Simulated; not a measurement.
# HfTaN2 (R-3m): notebook

Runs on HfTaN2. Level: r2SCAN+U. Tasks: band structure.

Everything below comes from runs of the program. Logs are shortened: lines on timing, memory, paths and dates and some standing lists are left out, and cuts for length are marked.

## (1) Starting point

Symmetry: R-3m, No. 166, trigonal system. The conventional cell has a = 3.173 Å, b = 3.173 Å, c = 15.403 Å, α = 90.00°, β = 90.00°, γ = 120.00°. Ta (site symmetry -3m) is surrounded by 6 N at 2.24 Å. Hf (site symmetry -3m) has 6 N at 2.23 Å as nearest neighbours. N (site symmetry 3m) has 3 Hf at 2.23 Å and 3 Ta at 2.24 Å as nearest neighbours.

The cell comes from a database or a generator and needn't be the stable form of this composition.

## (2) Band structure, r2SCAN+U

Contents of input.yaml:

```yaml
crystal:
  lattice:
    - [1.5863159867, 0.915859962, 5.1343890851]
    - [-1.5863159867, 0.915859962, 5.1343890851]
    - [0.0, -1.8317199239, 5.1343890851]
  atoms:
    - { symbol: Ta, position: [0.5, 0.5, 0.5] }
    - { symbol: Hf, position: [0.0, 0.0, 0.0] }
    - { symbol: "N", position: [0.749702, 0.749702, 0.749702] }
    - { symbol: "N", position: [0.250298, 0.250298, 0.250298] }
hamiltonian:
  xc: r2scan
  pseudopotentials: { kind: paw }
  hubbard:
    sites:
      - { species: Hf, l: d, u_eff: 2.0 }
      - { species: Ta, l: d, u_eff: 2.0 }
kpoints:
  mp_grid: { grid: [10, 10, 10] }
  band_path:
    path:
      - [[0.0, 0.0, 0.0], [0.5, 0.0, 0.0], [0.5, 0.1878790436, -0.1878790436]]
      - [[0.8121209564, 0.5, 0.1878790436], [0.5, 0.5, 0.5], [0.0, 0.0, 0.0], [0.3439395218, 0.0, -0.3439395218]]
      - [[0.6560604782, 0.3439395218, 0.0], [0.5, 0.5, 0.0], [0.6560604782, 0.6560604782, 0.1878790436], [0.5, 0.5, 0.5]]
      - [[0.5, 0.0, 0.0], [0.8121209564, 0.3439395218, 0.3439395218]]
    npoints: 14
scf:
  occupations: { method: fermi_dirac, width: 0.05 }
  n_extra_bands: 10
output:
  forces: true
  stress: true
  eigenvalues: true
  fatbands: false
```

Potentials or basis: built-in PAW.

Launch:

```console
> dft run input.yaml --threads 2 --pin off --max-ram 5632MiB --backend cpu --events-out ev --progress --plain --runs-dir out
```

The log of the run:

```text
Warning: RAYON_NUM_THREADS=2 ignored (pool sized by the plan → 2); use --threads N
basis.fft_grid_basis auto: the FFT boxes are laid along the combinations [[1, 0, -1], [0, 1, -1], [0, 0, 1]] of the cell's own vectors, 3.173, 3.173 and 5.451 Å long. The dense box has 24×24×40 points. Along the cell's own vectors, as sized, it would have 40×40×40, 2.78 times as many. Of the 12 symmetry operations that the crystal satisfies within crystal.symmetry.tolerance (time reversal apart; of a slab, those that keep its plane) the dense box along the cell's own vectors carries 12, and the one as laid loses 8 of those. basis.fft_grid_basis: typed keeps the cell's own vectors: state it where this run's energies or levels are differenced outside the engine with another run's, or held beside a run that keeps those vectors.
Ta: projections on atomic orbitals take those of the free atom [Kr 4d10 4f14] 5s2 5p6 5d3 6s2, of charge +0.00 (hamiltonian.pseudopotentials.projection_atoms); the dataset's partial waves leave at most 6.0e-5 of an orbital's norm unspanned inside its sphere
Hf: projections on atomic orbitals take those of the free atom [Kr 4d10] 4f14 5s2 5p6 5d2 6s2, of charge +0.00 (hamiltonian.pseudopotentials.projection_atoms); the dataset's partial waves leave at most 4.9e-5 of an orbital's norm unspanned inside its sphere
N: projections on atomic orbitals take those of the free atom [He] 2s2 2p3, of charge +0.00 (hamiltonian.pseudopotentials.projection_atoms); the dataset's partial waves leave at most 9.3e-9 of an orbital's norm unspanned inside its sphere
scf.n_extra_bands = 10 over 25 filled bands (N_el = 49.0): the run solves 35 bands
Engine: dft, aarch64-unknown-linux-gnu
Pseudopotentials: kind: paw
Pseudopotential: Ta, paw, valence charge 13, recommended cutoff 500 eV (meta_gga), Ta.paw
Pseudopotential: Hf, paw, valence charge 26, recommended cutoff 500 eV (meta_gga), Hf.paw
Pseudopotential: N, paw, valence charge 5, recommended cutoff 500 eV (meta_gga), N.paw
Functional definition: r2SCAN
  parameter k0 = 0.174
  parameter k1 = 0.065
  parameter a1 = 4.9479
  exchange = r2scan_x(k0 = k0, k1 = k1, a1 = a1)
  correlation = r2scan_c
Crystal: 4 atoms, lattice volume = 44.757 Å³
Basis set: ecut = 500 eV, 1111 PW (Γ), FFT grids on a1−a3, a2−a3, a3, exchange–correlation on 96×96×160 points (64 copies of the dense FFT grid, shifted against one another)
Bands: 35, of which v1, the nominal top of the filled ones, is band 25 counted from 1 (24 counted from 0)
Symmetry: 12 space group operations
Space group: R-3m (ITA 166), of the structure as read, at distance tolerance 3.6e-5 Å
k-points: 116 of 1000
Non-local potential: Ta, projectors of the file, l = 0: 3, l = 1: 2, l = 2: 2, l = 3: 1
Non-local potential: Hf, projectors of the file, l = 0: 3, l = 1: 2, l = 2: 2, l = 3: 3
Non-local potential: N, projectors of the file, l = 0: 2, l = 1: 2, l = 2: 1
PAW form: soft (Blöchl's): semilocal exchange-correlation on the pseudo side does not see the compensation charge
PAW frozen core: Ta, regenerated for the run's functional (the file was generated under x = pbe(κ = 0.804, μ = 0.2195149727645171), c = pbe(β = 0.06672455060314922))
PAW frozen core: Hf, regenerated for the run's functional (the file was generated under x = pbe(κ = 0.804, μ = 0.2195149727645171), c = pbe(β = 0.06672455060314922))
PAW frozen core: N, regenerated for the run's functional (the file was generated under x = pbe(κ = 0.804, μ = 0.2195149727645171), c = pbe(β = 0.06672455060314922))
PAW one-centre angular grid: Ta, 590 points (default); XC on 160 Gauss nodes
PAW one-centre angular grid: Hf, 974 points (default); XC on 160 Gauss nodes
PAW one-centre angular grid: N, 302 points (default); XC on 160 Gauss nodes
Initial density: superposition of atomic densities (chi_scale 0.1, normalization cell, long waves of neutral atoms under a Hubbard term (reshape's long-wave potential 0.04 eV rms, cloud 2.46 Å wide))
Initial wavefunctions: pseudopotential atomic-orbital guess
Functional: x = r2scan, c = r2scan; τ floored in thin density (d = 2e-4 eV/Å³)
SCF iter   1: F=—  HF=-26448.714620 eV  |F-HF|=—  |Δ(HF+E_count)|=         —  Δρ=7.40e-2  dr2=5.80e0  dr2_τ=5.27e-1  ethr=3.10e-3  ⟨swp⟩=5.9  Hψ=16783  notcnv=0  defer=46
preconditioner: auto → Kerker (q_TF=auto, 2.770 Å⁻¹)  [metal: Δε(μ)=0.009 eV  Ē_g=22.386 eV  σ=0.050 eV  W_gap=0.04  n_scr=16 (ndim 8)  ℏωp=37.2 eV  f_vac=0.000  D(μ)=1.60/eV (n_scr^D=16)]
SCF iter   2: F=—  HF=-26448.312006 eV  |F-HF|=—  |Δ(HF+E_count)|=   4.03e-1  Δρ=3.68e-2  dr2=8.48e-1  dr2_τ=1.08e-1  ethr=3.10e-3  ⟨swp⟩=2.0  Hψ=7733  notcnv=0  defer=255
SCF iter   3: F=—  HF=-26448.419230 eV  |F-HF|=—  |Δ(HF+E_count)|=   1.07e-1  Δρ=1.73e-2  dr2=8.94e-2  dr2_τ=6.82e-3  ethr=1.73e-3  ⟨swp⟩=2.0  Hψ=6464  notcnv=0  defer=255
SCF iter   4: F=—  HF=-26448.433921 eV  |F-HF|=—  |Δ(HF+E_count)|=   1.47e-2  Δρ=9.34e-3  dr2=3.15e-2  dr2_τ=2.81e-3  ethr=1.82e-4  ⟨swp⟩=2.0  Hψ=8464  notcnv=0  defer=265
SCF iter   5: F=—  HF=-26448.441090 eV  |F-HF|=—  |Δ(HF+E_count)|=   7.17e-3  Δρ=4.14e-3  dr2=6.19e-3  dr2_τ=3.95e-4  ethr=6.43e-5  ⟨swp⟩=2.0  Hψ=6473  notcnv=0  defer=265
SCF iter   6: F=—  HF=-26448.443456 eV  |F-HF|=—  |Δ(HF+E_count)|=   2.37e-3  Δρ=8.89e-4  dr2=3.17e-4  dr2_τ=2.27e-5  ethr=1.26e-5  ⟨swp⟩=2.1  Hψ=5114  notcnv=0  defer=265
SCF iter   7: F=—  HF=-26448.443766 eV  |F-HF|=—  |Δ(HF+E_count)|=   3.10e-4  Δρ=2.53e-4  dr2=2.66e-5  dr2_τ=9.11e-7  ethr=6.48e-7  ⟨swp⟩=2.0  Hψ=6548  notcnv=0  defer=265
SCF iter   8: F=—  HF=-26448.443809 eV  |F-HF|=—  |Δ(HF+E_count)|=   4.28e-5  Δρ=7.80e-5  dr2=2.66e-6  dr2_τ=4.49e-7  ethr=5.42e-8  ⟨swp⟩=2.0  Hψ=6489  notcnv=0  defer=265
SCF iter   9: F=—  HF=-26448.443812 eV  |F-HF|=—  |Δ(HF+E_count)|=   2.75e-6  Δρ=2.82e-5  dr2=3.60e-7  dr2_τ=2.55e-8  ethr=5.43e-9  ⟨swp⟩=2.0  Hψ=6562  notcnv=0  defer=265
SCF iter  10: F=-26448.443812 eV  HF=-26448.443812 eV  |F-HF|=1.21e-8  |Δ(HF+E_count)|=   4.08e-7  Δρ=7.86e-6  dr2=3.97e-8  dr2_τ=6.79e-9  ethr=2.04e-10  ⟨swp⟩=10.9  Hψ=18612  notcnv=0
SCF 1 converged in 10 iterations: F = -26448.443812 eV  dr2 = 3.97e-8
NSCF: frozen V_eff on 130 k-points
SCF converged after 10 iterations
Free energy (F): -26448.443812 eV
Harris-Foulkes:  -26448.443812 eV  (|F-HF|=1.21e-8)
Internal energy: -26448.432257 eV  (E = F + TS)
E sigma→0 (E₀):  -26448.438035 eV
Entropy (-TS):   -0.011555 eV (-2.889 meV/atom)
Fermi energy:    22.855673 eV
--- Per-component energies (eV) ---
  E_band       = 76.350272
  E_kinetic    = 1059.783145
  E_local      = -5990.742229  (includes V_loc(G=0)·N_el)
  E_nonlocal   = -1143.530346
  E_hartree    = 2770.285693
  E_xc         = -610.385039
  E_vxc        = -688.492880  (∫ρ·V_xc dr)
  E_hubbard    = 4.298110  (on-site DFT+U / exact-exchange correction)
  E_vhub       = 2.044632  (the Hubbard potential's part of the band-sum identity)
  E_paw        = -15633.044746  (= ΣΔE_a)
  E_vpaw       = 1261.632609  (= ΣTr[D̂ρ^β])
  E_aug_tail   = 0.000101  (compensation charges beyond the density's cutoff)
  E_vtau       = 35.093726  (kinetic-family band-sum trace: ∫τ·v_τ [+ j·A + Jᵃ·Aᵃ] dr)
  E_ewald      = -6904.603060
  E_core_change = -0.493888  (= ΣΔE_core)
  E_smearing   = -0.011555  (= −TS)
  E_closure    = 0.000000  (closes the sum)
  Σ components = -26448.443812   (vs F -26448.443812, Δ=0.00e0)
--- Forces (eV/Å), atoms counted from 1 ---
  atom   1  Ta    -0.00000000     0.00000000    -0.00000000
  atom   2  Hf    -0.00000000     0.00000000     0.00000000
  atom   3  N      0.00000000    -0.00000000    -0.11044232
  atom   4  N     -0.00000000     0.00000000     0.11044232
  max |Σ_I F_I| component: 2.78e-17 eV/Å
--- Stress (GPa, compression-positive) ---
       -0.661883       0.000000       0.000000
        0.000000      -0.661883       0.000000
        0.000000       0.000000      -0.457037
  P = ⅓ Tr σ = -0.5936 GPa (-5.936 kbar)
--- Band table (eV; the first three rows and the last of 116) ---
  k-point 0: bands = ["-48.4818", "-42.4432", "-14.5187", "-14.1812", "-14.1812", "-10.6653", "-10.2265", "-10.2265", "3.5520", "6.2549", "9.1767", "9.1767", "9.1898", "9.2319", "9.2319", "9.2673", "9.2774", "12.8893", "15.6652", "15.6652", "19.1127", "19.1127", "19.1607", "21.5505", "21.5505", "21.7036", "24.1794", "24.1794", "24.5509", "25.7513", "25.9486", "25.9486", "27.0054", "31.4602", "31.4602"]
  k-point 1: bands = ["-48.4791", "-42.4398", "-14.5024", "-14.2335", "-14.1925", "-10.6538", "-10.3047", "-10.2424", "3.7578", "6.1457", "9.1770", "9.1810", "9.1941", "9.2266", "9.2309", "9.2583", "9.2698", "13.1753", "15.7731", "15.7964", "18.0136", "18.7122", "18.7235", "21.4596", "22.0982", "22.1912", "24.4587", "24.7079", "25.1104", "25.5069", "25.7108", "25.8612", "28.1662", "31.0483", "31.3703"]
  k-point 2: bands = ["-48.4720", "-42.4293", "-14.4618", "-14.3677", "-14.2220", "-10.6250", "-10.5036", "-10.2840", "4.2917", "5.8992", "9.1831", "9.1919", "9.2055", "9.2130", "9.2280", "9.2466", "9.2515", "13.8572", "16.0445", "16.0752", "16.2855", "17.8859", "18.0592", "21.1818", "23.1998", "23.2301", "24.2090", "25.1996", "25.2857", "25.5797", "25.8356", "27.9425", "28.8415", "31.1029", "31.4331"]
  k-point 115: bands = ["-48.4855", "-42.4416", "-14.4802", "-14.1806", "-14.1806", "-10.7423", "-10.2273", "-10.2273", "4.7915", "4.8049", "9.1594", "9.1719", "9.1719", "9.1912", "9.2302", "9.2302", "9.2774", "15.4103", "15.6374", "16.8615", "16.8615", "17.0030", "17.0030", "22.2550", "22.6845", "22.6845", "23.3534", "24.1669", "24.1669", "27.2234", "27.2234", "27.4425", "27.7081", "28.3453", "28.3453"]
Occupation matrices written to <dir>
```

Wall time 22 s (2 threads of Arm Neoverse V1, shared host); peak memory 0.72 GiB.

Results:

- Free energy: -26448.4438 eV
- Pressure: -0.6 GPa
- Largest force: 0.110 eV/Å
- Band gap on the k mesh: none (metal or under the smearing width)

Forces in eV/Å, atoms in the order of the input:
```
Ta   0.000  0.000  0.000
Hf   0.000  0.000  0.000
N    0.000  0.000 -0.110
N    0.000  0.000  0.110
```

Levels at the corners of the path, in eV from the Fermi level:
```csv
point,band 22,band 23,band 24,band 25,band 26,band 27
Γ,-3.74,-3.69,-1.31,-1.31,-1.15,1.32
L,-6.06,-5.99,-1.76,-0.70,2.58,2.63
B1,-6.30,-6.28,-0.44,-0.34,1.56,2.87
B,-6.30,-6.28,-0.44,-0.34,1.56,2.87
Z,-5.85,-5.85,-0.60,-0.17,-0.17,0.50
Γ,-3.74,-3.69,-1.31,-1.31,-1.15,1.32
X,-6.45,-6.22,-0.57,0.62,0.77,2.96
Q,-6.45,-6.22,-0.57,0.62,0.77,2.96
F,-4.60,-4.56,-4.51,2.37,2.39,3.01
P1,-5.18,-4.72,-3.88,2.08,2.37,2.38
Z,-5.85,-5.85,-0.60,-0.17,-0.17,0.50
L,-6.06,-5.99,-1.76,-0.70,2.58,2.63
P,-5.18,-4.72,-3.88,2.08,2.37,2.38
```

Eigenvalues of the final occupation matrices:
| site | spin | trace | eigenvalues |
| --- | --- | --- | --- |
| site 1 | 1 | 1.89 | 0.28 0.28 0.44 0.44 0.44 |
| site 2 | 1 | 1.39 | 0.27 0.27 0.28 0.29 0.29 |

Caveat: spin-orbit coupling is left out, which moves the levels of the heavy elements; U without spin polarisation on a metal has little footing; the PAW data sets come from PBE, with cores solved anew for the run's functional, which leaves a small shift of forces and pressure.

(Part 1 of 2 ends here.)
